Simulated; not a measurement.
# Yb2P6Os: properties of a relaxed candidate, part 3 of 3

Aim: for this structure of Yb2P6Os, compute bands, density of states and charges, tighten the relaxation, compute its phonons and see how the gap depends on the functional.

DFT PBE, scalar-relativistic, plane waves, PAW. Earlier steps stand in the parts before.

### 5 Zone-centre modes

File input.yaml:

```yaml
crystal:
  lattice:
    - [0.0, 4.3043582144, 4.3043582144]
    - [4.3043582144, 0.0, 4.3043582144]
    - [4.3043582144, 4.3043582144, 0.0]
  atoms:
    - { symbol: Yb, position: [0.25, 0.25, 0.25] }
    - { symbol: Yb, position: [0.75, 0.75, 0.75] }
    - { symbol: P, position: [0.7228003071, 0.2771996929, 0.7228003071] }
    - { symbol: P, position: [0.2771996929, 0.2771996929, 0.7228003071] }
    - { symbol: P, position: [0.7228003071, 0.7228003071, 0.2771996929] }
    - { symbol: P, position: [0.2771996929, 0.7228003071, 0.2771996929] }
    - { symbol: P, position: [0.2771996929, 0.7228003071, 0.7228003071] }
    - { symbol: P, position: [0.7228003071, 0.2771996929, 0.2771996929] }
    - { symbol: Os, position: [0.0, 0.0, 0.0] }
basis:
  ecutwfc: 420
kpoints:
  mp_grid: { grid: [8, 8, 8] }
hamiltonian:
  xc: pbe
scf:
  occupations: { method: fermi_dirac, width: 0.15 }
output:
  eigenvalues: true
phonons:
  method: dfpt
  eigenvectors: true
```

On the command line:

```bash
$ dft run input.yaml --threads 1 --pin off --max-ram 2048MiB --backend cpu --events-out ev --progress --plain --runs-dir out
```

Log:

```text
Warning: RAYON_NUM_THREADS=1 ignored (pool sized by the plan → 1); use --threads N
band count auto-derived: 58 (N_el = 94.0; filled up to band 47; 57 by the electrons, moments and atoms)
zone centre: on kpoints.mp_grid the ground state, and the responses unless they are solved on pairs of k-points, stand on 150 of the mesh's 512 k-points, reduced under 2 symmetry operations, with k and −k counted as one. Each operation leaves every solved displacement unchanged or reverses it
Engine: dft, aarch64-unknown-linux-gnu
Pseudopotentials: kind: paw
Pseudopotential: Yb, paw, valence charge 24, recommended cutoff 420 eV (normal), Yb.paw
Pseudopotential: P, paw, valence charge 5, recommended cutoff 420 eV (normal), P.paw
Pseudopotential: Os, paw, valence charge 16, recommended cutoff 420 eV (normal), Os.paw
Functional definition: PBE
  parameter kappa = 0.804
  parameter beta = 0.06672455060314922
  exchange = pbe_x(kappa = kappa, mu = beta*pi^2/3)
  correlation = pbe_c(beta = beta)
Crystal: 9 atoms, lattice volume = 159.498 Å³
Basis set: ecut = 420 eV, 3119 PW (Γ), exchange–correlation on 90×90×90 points (8 copies of the dense FFT grid, shifted against one another)
Bands: 58, of which v1, the nominal top of the filled ones, is band 47 counted from 1 (46 counted from 0)
Symmetry: 48 space group operations
k-points: 150 of 512 (irreducible under 2 space group operations, time reversal used)
Non-local potential: Yb, projectors of the file, l = 0: 3, l = 1: 2, l = 2: 2, l = 3: 3
Non-local potential: P, projectors of the file, l = 0: 2, l = 1: 2, l = 2: 2
Non-local potential: Os, projectors of the file, l = 0: 3, l = 1: 2, l = 2: 2, l = 3: 1
PAW form: soft (Blöchl's): semilocal exchange-correlation on the pseudo side does not see the compensation charge
PAW one-centre angular grid: Yb, 590 points (default); XC on 64 Gauss nodes
PAW one-centre angular grid: P, 110 points (default); XC on 64 Gauss nodes
PAW one-centre angular grid: Os, 590 points (default); XC on 64 Gauss nodes
Initial density: superposition of atomic densities (neutral atoms: chi_scale 0, normalization atom), corrected by the library's trained network
Initial wavefunctions: pseudopotential atomic-orbital guess
Functional: x = pbe(κ = 0.804, μ = 0.2195149727645171), c = pbe(β = 0.06672455060314922)
SCF iter   1: F=—  HF=-43510.965068 eV  |F-HF|=—  |Δ(HF+E_count)|=         —  Δρ=1.75e-2  dr2=5.21e-1  ethr=1.77e-3  ⟨swp⟩=7.4  Hψ=37859  notcnv=0
preconditioner: auto → Kerker (q_TF=auto, 2.498 Å⁻¹)  [metal: Δε(μ)=0.036 eV  Ē_g=8.635 eV  σ=0.150 eV  W_gap=0.06  n_scr=50 (ndim 8)  ℏωp=26.6 eV  f_vac=0.000  D(μ)=8.59/eV (n_scr^D=64)]
SCF iter   2: F=—  HF=-43510.945085 eV  |F-HF|=—  |Δ(HF+E_count)|=   2.00e-2  Δρ=9.20e-3  dr2=1.51e-1  ethr=5.55e-4  ⟨swp⟩=1.0  Hψ=10111  notcnv=0
SCF iter   3: F=—  HF=-43510.935310 eV  |F-HF|=—  |Δ(HF+E_count)|=   9.77e-3  Δρ=1.62e-3  dr2=6.41e-3  ethr=1.60e-4  ⟨swp⟩=1.1  Hψ=8828  notcnv=0
SCF iter   4: F=—  HF=-43510.935796 eV  |F-HF|=—  |Δ(HF+E_count)|=   4.85e-4  Δρ=3.15e-4  dr2=2.14e-4  ethr=6.82e-6  ⟨swp⟩=2.1  Hψ=15268  notcnv=0
SCF iter   5: F=—  HF=-43510.935800 eV  |F-HF|=—  |Δ(HF+E_count)|=   4.82e-6  Δρ=1.87e-4  dr2=7.47e-5  ethr=2.28e-7  ⟨swp⟩=2.0  Hψ=15822  notcnv=0
SCF iter   6: F=—  HF=-43510.935806 eV  |F-HF|=—  |Δ(HF+E_count)|=   5.38e-6  Δρ=2.22e-5  dr2=1.07e-6  ethr=7.95e-8  ⟨swp⟩=2.2  Hψ=13597  notcnv=0
SCF iter   7: F=—  HF=-43510.935906 eV  |F-HF|=—  |Δ(HF+E_count)|=   1.00e-4  Δρ=1.17e-5  dr2=2.19e-7  ethr=1.13e-9  ⟨swp⟩=2.0  Hψ=16297  notcnv=0
SCF iter   8: F=—  HF=-43510.935906 eV  |F-HF|=—  |Δ(HF+E_count)|=   1.63e-8  Δρ=2.05e-6  dr2=1.10e-8  ethr=2.33e-10  ⟨swp⟩=1.1  Hψ=8886  notcnv=0
SCF iter   9: F=—  HF=-43510.935906 eV  |F-HF|=—  |Δ(HF+E_count)|=   2.15e-9  Δρ=5.75e-7  dr2=4.93e-10  ethr=1.17e-11  ⟨swp⟩=2.0  Hψ=15367  notcnv=0
SCF iter  10: F=—  HF=-43510.935906 eV  |F-HF|=—  |Δ(HF+E_count)|=  6.55e-11  Δρ=1.60e-7  dr2=7.29e-11  ethr=1.00e-12  ⟨swp⟩=2.5  Hψ=15484  notcnv=0
SCF iter  11: F=-43510.935906 eV  HF=-43510.935906 eV  |F-HF|=7.28e-12  |Δ(HF+E_count)|=  1.46e-11  Δρ=2.84e-8  dr2=1.27e-12  ethr=1.00e-12  ⟨swp⟩=7.4  Hψ=53006  notcnv=0
SCF 1 converged in 11 iterations: F = -43510.935906 eV  dr2 = 1.27e-12
DFPT response loops at Γ: preconditioner auto → Kerker (q_TF=auto, 2.498 Å⁻¹) (partly filled bands, converged f_vac=0.000); β = 1.00, the filter's whole step (`scf.mixing.beta` (0.50) is not read by the response loops under this deck's `scf.mixing.preconditioner`; to damp them name `kerker` or `kerker_dos`, under which they read `scf.mixing.beta`, and type it under 1.00, their step now; both keys bind the ground state too); Broyden in place of MSR1
the run's response loops start from zero, take more passes and end by a threshold: the memory limit or budget leaves too little room for the subspace of the ground state's own states beside the solves, or none could be made (phonons.method)
```

Run time: 13 min. Hardware: 1 thread of Arm Neoverse V1, shared host.

The run hit its time limit, so its numbers aren't used.

### 6 Level of theory: r2SCAN

File input.yaml:

```yaml
crystal:
  lattice:
    - [0.0, 4.2974834804, 4.2974834804]
    - [4.2974834804, 0.0, 4.2974834804]
    - [4.2974834804, 4.2974834804, 0.0]
  atoms:
    - { symbol: Yb, position: [0.25, 0.25, 0.25] }
    - { symbol: Yb, position: [0.75, 0.75, 0.75] }
    - { symbol: P, position: [0.7226664751, 0.2773335249, 0.7226664751] }
    - { symbol: P, position: [0.2773335249, 0.2773335249, 0.7226664751] }
    - { symbol: P, position: [0.7226664751, 0.7226664751, 0.2773335249] }
    - { symbol: P, position: [0.2773335249, 0.7226664751, 0.2773335249] }
    - { symbol: P, position: [0.2773335249, 0.7226664751, 0.7226664751] }
    - { symbol: P, position: [0.7226664751, 0.2773335249, 0.2773335249] }
    - { symbol: Os, position: [0.0, 0.0, 0.0] }
basis:
  ecutwfc: 500
kpoints:
  mp_grid: { grid: [8, 8, 8] }
  band_path:
    path:
      - [[0.0, 0.0, 0.0], [0.5, 0.0, 0.5], [0.625, 0.25, 0.625]]
      - [[0.375, 0.375, 0.75], [0.0, 0.0, 0.0], [0.5, 0.5, 0.5], [0.5, 0.25, 0.75], [0.5, 0.0, 0.5]]
    npoints: 14
hamiltonian:
  xc: r2scan
scf:
  occupations: { method: gaussian, width: 0.1 }
  n_extra_bands: 22
output:
  forces: true
  stress: true
  eigenvalues: true
  populations: true
  dos: { projected: true, de: 0.02, nscf_kmesh: { grid: [10, 10, 10] } }
  bader: true
```

On the command line:

```bash
$ dft run input.yaml --threads 1 --pin off --max-ram 2048MiB --backend cpu --events-out ev --progress --plain --runs-dir out
```

Log:

```text
Warning: RAYON_NUM_THREADS=1 ignored (pool sized by the plan → 1); use --threads N
Yb: projections on atomic orbitals take those of the free atom [Kr 4d10] 4f14 5s2 5p6 5d0 6s2, of charge +0.00 (hamiltonian.pseudopotentials.projection_atoms); the dataset's partial waves leave at most 1.5e-4 of an orbital's norm unspanned inside its sphere
scf.n_extra_bands = 22 over 47 filled bands (N_el = 94.0): the run solves 69 bands
[... 2 set-up lines as earlier in the session ...]
Pseudopotential: Yb, paw, valence charge 24, recommended cutoff 500 eV (meta_gga), Yb.paw
Pseudopotential: P, paw, valence charge 5, recommended cutoff 500 eV (meta_gga), P.paw
Pseudopotential: Os, paw, valence charge 16, recommended cutoff 500 eV (meta_gga), Os.paw
Functional definition: r2SCAN
  parameter k0 = 0.174
  parameter k1 = 0.065
  parameter a1 = 4.9479
  exchange = r2scan_x(k0 = k0, k1 = k1, a1 = a1)
  correlation = r2scan_c
Crystal: 9 atoms, lattice volume = 158.735 Å³
Basis set: ecut = 500 eV, 4015 PW (Γ), exchange–correlation on 180×180×180 points (64 copies of the dense FFT grid, shifted against one another)
Bands: 69, of which v1, the nominal top of the filled ones, is band 47 counted from 1 (46 counted from 0)
[... 2 set-up lines as earlier in the session ...]
k-points: 29 of 512
[... 4 set-up lines as earlier in the session ...]
PAW frozen core: Yb, regenerated for the run's functional (the file was generated under x = pbe(κ = 0.804, μ = 0.2195149727645171), c = pbe(β = 0.06672455060314922))
PAW frozen core: P, regenerated for the run's functional (the file was generated under x = pbe(κ = 0.804, μ = 0.2195149727645171), c = pbe(β = 0.06672455060314922))
PAW frozen core: Os, regenerated for the run's functional (the file was generated under x = pbe(κ = 0.804, μ = 0.2195149727645171), c = pbe(β = 0.06672455060314922))
PAW one-centre angular grid: Yb, 2702 points (default); XC on 160 Gauss nodes
PAW one-centre angular grid: P, 302 points (default); XC on 160 Gauss nodes
PAW one-centre angular grid: Os, 590 points (default); XC on 160 Gauss nodes
[... 2 set-up lines as earlier in the session ...]
Functional: x = r2scan, c = r2scan; τ floored in thin density (d = 2e-4 eV/Å³)
SCF iter   1: F=—  HF=-43566.506979 eV  |F-HF|=—  |Δ(HF+E_count)|=         —  Δρ=2.65e-2  dr2=1.08e0  dr2_τ=4.59e-2  ethr=1.77e-3  ⟨swp⟩=6.9  Hψ=9280  notcnv=0  defer=126
preconditioner: auto → Kerker (q_TF=auto, 2.500 Å⁻¹)  [metal: Δε(μ)=0.028 eV  Ē_g=11.388 eV  σ=0.100 eV  W_gap=0.16  n_scr=50 (ndim 8)  ℏωp=26.7 eV  f_vac=0.000  D(μ)=4.07/eV (n_scr^D=26)]
SCF iter   2: F=—  HF=-43570.893625 eV  |F-HF|=—  |Δ(HF+E_count)|=    4.39e0  Δρ=3.12e-1  dr2=1.63e2  dr2_τ=4.17e-1  ethr=1.15e-3  ⟨swp⟩=4.8  Hψ=4539  notcnv=0  defer=502  recentre
SCF iter   3: F=—  HF=-43566.598992 eV  |F-HF|=—  |Δ(HF+E_count)|=    4.29e0  Δρ=2.20e-2  dr2=7.10e-1  dr2_τ=9.90e-3  ethr=1.15e-3  ⟨swp⟩=2.3  Hψ=3970  notcnv=0  defer=337
SCF iter   4: F=—  HF=-43566.532262 eV  |F-HF|=—  |Δ(HF+E_count)|=   6.67e-2  Δρ=1.30e-2  dr2=2.62e-1  dr2_τ=2.93e-3  ethr=7.55e-4  ⟨swp⟩=2.0  Hψ=2756  notcnv=0  defer=343
SCF iter   5: F=—  HF=-43566.510545 eV  |F-HF|=—  |Δ(HF+E_count)|=   2.17e-2  Δρ=2.89e-3  dr2=1.21e-2  dr2_τ=5.67e-4  ethr=2.79e-4  ⟨swp⟩=2.0  Hψ=2095  notcnv=0  defer=343
SCF iter   6: F=—  HF=-43566.515857 eV  |F-HF|=—  |Δ(HF+E_count)|=   5.31e-3  Δρ=5.56e-3  dr2=5.61e-2  dr2_τ=8.51e-4  ethr=1.29e-5  ⟨swp⟩=2.5  Hψ=3500  notcnv=0  defer=395
SCF iter   7: F=—  HF=-43566.522463 eV  |F-HF|=—  |Δ(HF+E_count)|=   6.61e-3  Δρ=9.63e-3  dr2=1.57e-1  dr2_τ=3.48e-4  ethr=1.29e-5  ⟨swp⟩=2.0  Hψ=2037  notcnv=0  defer=405  recentre
SCF iter   8: F=—  HF=-43566.518309 eV  |F-HF|=—  |Δ(HF+E_count)|=   4.15e-3  Δρ=7.08e-3  dr2=8.50e-2  dr2_τ=1.74e-4  ethr=1.29e-5  ⟨swp⟩=1.0  Hψ=1689  notcnv=0  defer=407
SCF iter   9: F=—  HF=-43566.514591 eV  |F-HF|=—  |Δ(HF+E_count)|=   3.72e-3  Δρ=3.95e-3  dr2=2.68e-2  dr2_τ=6.22e-5  ethr=1.29e-5  ⟨swp⟩=1.1  Hψ=1595  notcnv=0  defer=407
SCF iter  10: F=—  HF=-43566.512824 eV  |F-HF|=—  |Δ(HF+E_count)|=   1.77e-3  Δρ=6.48e-4  dr2=8.24e-4  dr2_τ=2.85e-6  ethr=1.29e-5  ⟨swp⟩=1.1  Hψ=1595  notcnv=0  defer=407
SCF iter  11: F=—  HF=-43566.512762 eV  |F-HF|=—  |Δ(HF+E_count)|=   6.26e-5  Δρ=1.30e-4  dr2=3.80e-5  dr2_τ=4.11e-7  ethr=8.77e-7  ⟨swp⟩=1.2  Hψ=1595  notcnv=0  defer=407
SCF iter  12: F=—  HF=-43566.512641 eV  |F-HF|=—  |Δ(HF+E_count)|=   1.20e-4  Δρ=8.71e-5  dr2=1.20e-5  dr2_τ=3.40e-7  ethr=4.04e-8  ⟨swp⟩=2.0  Hψ=2072  notcnv=0  defer=407
SCF iter  13: F=—  HF=-43566.512640 eV  |F-HF|=—  |Δ(HF+E_count)|=   1.48e-6  Δρ=1.81e-5  dr2=4.07e-7  dr2_τ=5.69e-8  ethr=1.27e-8  ⟨swp⟩=2.0  Hψ=1939  notcnv=0  defer=407
SCF iter  14: F=—  HF=-43566.512640 eV  |F-HF|=—  |Δ(HF+E_count)|=   9.11e-8  Δρ=2.23e-5  dr2=8.64e-7  dr2_τ=2.11e-8  ethr=4.33e-10  ⟨swp⟩=2.1  Hψ=2931  notcnv=0  defer=407
SCF iter  15: F=—  HF=-43566.512640 eV  |F-HF|=—  |Δ(HF+E_count)|=   4.24e-8  Δρ=1.13e-5  dr2=2.28e-7  dr2_τ=1.81e-9  ethr=4.33e-10  ⟨swp⟩=1.3  Hψ=1697  notcnv=0  defer=407
SCF iter  16: F=-43566.512640 eV  HF=-43566.512640 eV  |F-HF|=2.11e-8  |Δ(HF+E_count)|=   1.12e-8  Δρ=2.87e-6  dr2=1.32e-8  dr2_τ=8.26e-11  ethr=1.06e-10  ⟨swp⟩=12.3  Hψ=10464  notcnv=0
SCF 1 converged in 16 iterations: F = -43566.512640 eV  dr2 = 1.32e-8
NSCF: frozen V_eff on 86 k-points
NSCF: frozen V_eff on 47 k-points
SCF converged after 16 iterations
Free energy (F): -43566.512640 eV
Harris-Foulkes:  -43566.512640 eV  (|F-HF|=2.11e-8)
Internal energy: -43566.488501 eV  (E = F + TS)
E sigma→0 (E₀):  -43566.500571 eV
Entropy (-TS):   -0.024138 eV (-2.682 meV/atom)
Fermi energy:    13.289763 eV
--- Per-component energies (eV) ---
  E_band       = 3.224739
  E_kinetic    = 1701.639895
  E_local      = -14563.473616  (includes V_loc(G=0)·N_el)
  E_nonlocal   = 1276.849402
  E_hartree    = 6351.879059
  E_xc         = -928.562693
  E_vxc        = -1170.243030  (∫ρ·V_xc dr)
  E_paw        = -27213.155751  (= ΣΔE_a)
  E_vpaw       = -10.970319  (= ΣTr[D̂ρ^β])
  E_aug_tail   = -0.000148  (compensation charges beyond the density's cutoff)
  E_vtau       = 65.646858  (kinetic-family band-sum trace: ∫τ·v_τ [+ j·A + Jᵃ·Aᵃ] dr)
  E_ewald      = -10192.432997
  E_core_change = 0.768347  (= ΣΔE_core)
  E_smearing   = -0.024138  (= −TS)
  E_closure    = 0.000000  (closes the sum)
  Σ components = -43566.512640   (vs F -43566.512640, Δ=0.00e0)
--- Forces (eV/Å), atoms counted from 1 ---
  atom   1  Yb     0.00000000     0.00000000    -0.00000000
  atom   2  Yb     0.00000000     0.00000000    -0.00000000
  atom   3  P      0.00000000     0.16992935     0.00000000
  atom   4  P      0.00000000     0.00000000    -0.16992935
  atom   5  P     -0.00000000     0.00000000     0.16992935
  atom   6  P      0.00000000    -0.16992935    -0.00000000
  atom   7  P      0.16992935     0.00000000    -0.00000000
  atom   8  P     -0.16992935     0.00000000    -0.00000000
  atom   9  Os     0.00000000    -0.00000000    -0.00000000
  max |Σ_I F_I| component: 2.11e-16 eV/Å
--- Stress (GPa, compression-positive) ---
       -1.197276       0.000000       0.000000
       -0.000000      -1.197276       0.000000
        0.000000       0.000000      -1.197276
  P = ⅓ Tr σ = -1.1973 GPa (-11.973 kbar)
--- Band table (eV; the first three rows and the last of 29) ---
  k-point 0: bands = ["-75.0996", "-40.0668", "-40.0647", "-33.9916", "-33.9916", "-33.9916", "-11.8311", "-11.8311", "-11.8311", "-11.7917", "-11.7917", "-11.7917", "-1.7515", "1.9971", "1.9971", "1.9971", "3.2292", "3.2292", "4.8875", "7.1396", "7.1396", "7.1396", "8.1052", "8.1052", "8.1052", "10.4876", "10.4876", "11.4273", "11.4273", "11.4273", "12.0499", "12.0499", "12.0499", "12.5603", "12.5729", "12.6071", "12.6071", "12.6071", "12.6111", "12.6111", "12.6111", "12.6551", "12.6551", "12.6551", "13.3909", "13.3909", "13.3909", "13.9476", "14.2242", "15.3933", "15.3933", "15.3933", "15.8137", "15.8137", "16.2271", "16.2271", "16.2271", "16.7155", "16.7155", "16.7155", "18.2535", "18.2535", "18.2671", "18.2671", "18.2671", "19.9685", "19.9685", "21.6529", "21.9833"]
  k-point 1: bands = ["-75.0996", "-40.0667", "-40.0648", "-33.9916", "-33.9916", "-33.9916", "-11.8304", "-11.8298", "-11.8298", "-11.7944", "-11.7934", "-11.7934", "-1.6672", "1.7329", "1.9757", "1.9757", "3.2732", "3.2732", "5.1983", "7.1461", "7.2209", "7.2209", "7.8907", "8.0332", "8.0332", "10.6695", "10.6695", "10.9830", "10.9830", "11.3522", "12.0871", "12.2378", "12.2378", "12.5675", "12.5760", "12.6042", "12.6050", "12.6050", "12.6070", "12.6134", "12.6134", "12.6540", "12.6591", "12.6591", "13.2929", "13.2929", "13.4224", "14.2746", "14.4912", "15.0207", "15.2717", "15.2717", "15.7160", "15.7160", "16.0201", "16.2412", "16.2412", "16.8003", "16.9630", "16.9630", "18.2170", "18.2170", "18.3388", "18.7822", "18.7822", "19.3858", "19.3858", "21.4259", "21.6980"]
  k-point 2: bands = ["-75.0996", "-40.0665", "-40.0650", "-33.9916", "-33.9916", "-33.9916", "-11.8283", "-11.8260", "-11.8260", "-11.8014", "-11.7981", "-11.7981", "-1.4301", "1.1760", "1.9293", "1.9293", "3.3741", "3.3741", "5.7711", "7.3242", "7.4418", "7.4611", "7.4611", "7.8948", "7.8948", "10.1636", "10.1636", "11.0391", "11.1300", "11.1300", "12.1840", "12.4273", "12.4273", "12.5728", "12.5822", "12.5864", "12.6008", "12.6008", "12.6068", "12.6249", "12.6249", "12.6519", "12.6701", "12.6701", "13.1697", "13.1697", "13.5223", "14.2384", "14.8379", "14.8379", "14.9979", "15.2464", "15.2564", "15.2564", "15.5397", "16.5158", "16.5158", "17.1166", "17.7721", "17.7721", "18.1062", "18.1062", "18.5386", "18.6063", "18.6063", "19.7930", "19.7930", "20.5736", "21.4916"]
  k-point 28: bands = ["-75.0996", "-40.0658", "-40.0658", "-33.9916", "-33.9916", "-33.9916", "-11.8510", "-11.8492", "-11.8141", "-11.8141", "-11.7825", "-11.7819", "-0.7644", "0.9579", "1.5426", "1.5426", "2.5464", "3.5513", "6.8781", "7.3652", "7.3652", "7.4181", "8.6687", "8.6687", "8.9376", "9.3436", "10.6370", "10.6370", "10.8682", "10.8994", "11.0485", "11.0485", "12.5088", "12.5189", "12.5815", "12.5815", "12.5974", "12.6297", "12.6340", "12.6340", "12.6367", "12.6570", "12.6905", "12.7102", "12.7102", "12.7491", "12.8938", "13.1160", "13.4869", "13.4869", "14.6526", "14.6526", "15.0010", "15.4434", "16.9462", "17.3201", "17.8069", "17.8069", "17.8719", "18.9231", "19.1959", "19.1959", "19.8627", "20.5208", "20.5208", "20.7943", "20.7943", "21.8246", "21.9310"]
--- Löwdin populations: 9 sites ---
  site symbol       q [e]
     0     Yb     24.1533
     1     Yb     24.1533
     2      P      4.9065
     3      P      4.9065
     4      P      4.9065
     5      P      4.9065
     6      P      4.9065
     7      P      4.9065
     8     Os     15.6577
  spilling = 0.006345 (of n_electrons = 94.000000)
--- Bader charges: 9 sites ---
  site symbol  charge [e]  shift [e]
     0     Yb      1.5431     0.0000
     1     Yb      1.5431     0.0000
     2      P     -0.4978     0.0001
     3      P     -0.4978     0.0001
     4      P     -0.4978     0.0001
     5      P     -0.4978     0.0001
     6      P     -0.4978     0.0001
     7      P     -0.4978     0.0001
     8     Os     -0.0995     0.0007
  estimated error of the sums over rays = 3.6e-4 e
```

Run time: 3.6 min. Hardware: 1 thread of Arm Neoverse V1, shared host; peak memory 1.1 GiB.

By site:

```tsv
atom	Löwdin electrons	Bader charge (e)	Bader volume (Å³)
Yb1	24.15	+1.54	15.1
Yb2	24.15	+1.54	15.1
P3	4.91	-0.50	18.6
P4	4.91	-0.50	18.6
P5	4.91	-0.50	18.6
P6	4.91	-0.50	18.6
P7	4.91	-0.50	18.6
P8	4.91	-0.50	18.6
Os9	15.66	-0.10	17.0
```

The Löwdin counts miss 0.60 of the 94 electrons, which the atomic orbitals do not span, so they are no charges.

From bands.tsv, the levels nearest the Fermi level at the path's corners, in eV from the Fermi level:

```tsv
point	band 45	band 46	band 47	band 48	band 49	band 50	band 51	band 52
Γ	0.10	0.10	0.10	0.66	0.93	2.10	2.10	2.10
X	-0.60	-0.56	-0.45	-0.45	0.65	0.85	0.85	1.95
U	-0.55	-0.55	-0.54	-0.39	0.17	1.15	1.28	1.54
K	-0.55	-0.55	-0.54	-0.39	0.17	1.15	1.28	1.54
Γ	0.10	0.10	0.10	0.66	0.93	2.10	2.10	2.10
L	-0.40	-0.40	0.37	0.51	0.59	0.59	1.50	2.15
W	-0.58	-0.54	-0.40	-0.17	0.20	0.20	1.36	1.36
X	-0.60	-0.56	-0.45	-0.45	0.65	0.85	0.85	1.95
```

Counts of states by energy window (eV from the Fermi level), total and by projection:

```csv
from,to,total,Yb 5d,Yb 4f,P 3p,Os 5d
-8,-7,0.40,0.01,0.00,0.30,0.01
-7,-6,3.84,0.17,0.01,2.55,0.69
-6,-5,6.49,0.40,0.02,4.37,1.34
-5,-4,4.63,0.50,0.03,2.88,1.00
-4,-3,2.57,0.22,0.04,1.47,0.66
-3,-2,4.53,0.43,0.14,1.99,1.39
-2,-1,5.41,0.40,1.23,2.44,0.67
-1,0,30.08,0.38,25.97,2.26,0.80
0,1,5.10,0.41,0.43,2.80,0.66
1,2,6.45,0.87,0.06,3.89,0.82
2,3,3.55,0.62,0.02,1.65,0.18
3,4,5.13,2.50,0.01,0.83,0.25
4,5,5.54,2.79,0.00,1.01,0.22
5,6,5.97,2.74,0.00,1.20,0.26
```

A further 36 or so states lie below the table's range.

### 7 Comparison of the levels of theory

```tsv
level	gap (eV)	pressure (GPa)	CPU time	against the first
PBE	0.00	0.0	2.3 min	× 1
r2SCAN	0.00	-1.2	3.6 min	× 1.6
```

All at the geometry relaxed with the first.

### 8 What came out

The summary covers parts 1 to 3.

```
                          quantity                          value
                               gap                   none (metal)
         states at the Fermi level           5.66 per eV per cell
                     Bader charges  Yb +1.48, P -0.47, Os -0.13 e
                      gap (r2SCAN)                   none (metal)
states at the Fermi level (r2SCAN)           5.33 per eV per cell
            Bader charges (r2SCAN)  Yb +1.54, P -0.50, Os -0.10 e
```

**Reading.** Bands cross the Fermi level: a metal at this level of theory. Of the projected weight within 0.25 eV of the Fermi level, the largest part is P 3p (45 %) and Yb 4f (23 %). Bader charges reach 1.5 e, so charge transfer in this metal is strong. All levels find a metal. At this fixed cell r2SCAN gives -1.2 GPa, so it would relax to a smaller volume. These runs have no spin-orbit coupling; with Os, Yb it would split and shift bands. Where the f shell of Ce or Yb is open, it has no Hubbard U here, which places its levels poorly.
